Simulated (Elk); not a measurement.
AgCl (Chlorargyrite) under changes of volume

One of the cells (20.458 Å³/atom); the others are scaled copies at fixed shape and fractional positions:

```
Ag Cl
1.0
     0.00000    2.73500    2.73500
     2.73500    0.00000    2.73500
     2.73500    2.73500    0.00000
Ag Cl
1 1
Cartesian
  0.0000 0.0000 0.0000
  2.7350 2.7350 2.7350
```

- Program: Elk 11.2.3 (patched build)
- Functional: LDA
- Potentials or basis: APW+lo converged
- rgkmax: 10
- k mesh: 8 × 8 × 8
- Occupations: fermi-dirac, width 0.05 eV
- Spin: no spin polarisation

```tsv
volume (Å³/atom)	energy over the lowest point (meV/atom)	gap on the mesh (eV)
19.231	0.00	0.63
19.640	2.16	0.62
20.049	7.59	0.62
20.458	15.90	0.61
20.868	26.71	0.61
21.277	?	?
21.686	54.59	0.62
```

Question: What does the run at 21.277 Å³/atom give?

Answer: Energy over the lowest point 39.70 meV/atom; gap on the mesh 0.61 eV.

Worked out: A Birch-Murnaghan fit of order 3 (a polynomial in V^(-2/3)) to the other rows has its minimum at 19.19 Å³/atom, just outside them, with B0 = V·E''(V) = 70 GPa and B' = 5.2. It gives 39.70 meV/atom at 21.277 Å³/atom, against the run's 39.70. 

Energies are extrapolated to zero smearing.

A mesh can miss the band edges. Spin-orbit coupling on Ag is left out.

Timing: 7 timed runs behind this (LDA equation of state; inputs of 2 atoms) took 16 to 19 s of wall time each (median 17 s), on 4 threads of Arm Neoverse V2. Launch command: `OMP_NUM_THREADS=4 elk`. The hosts were shared with other jobs.
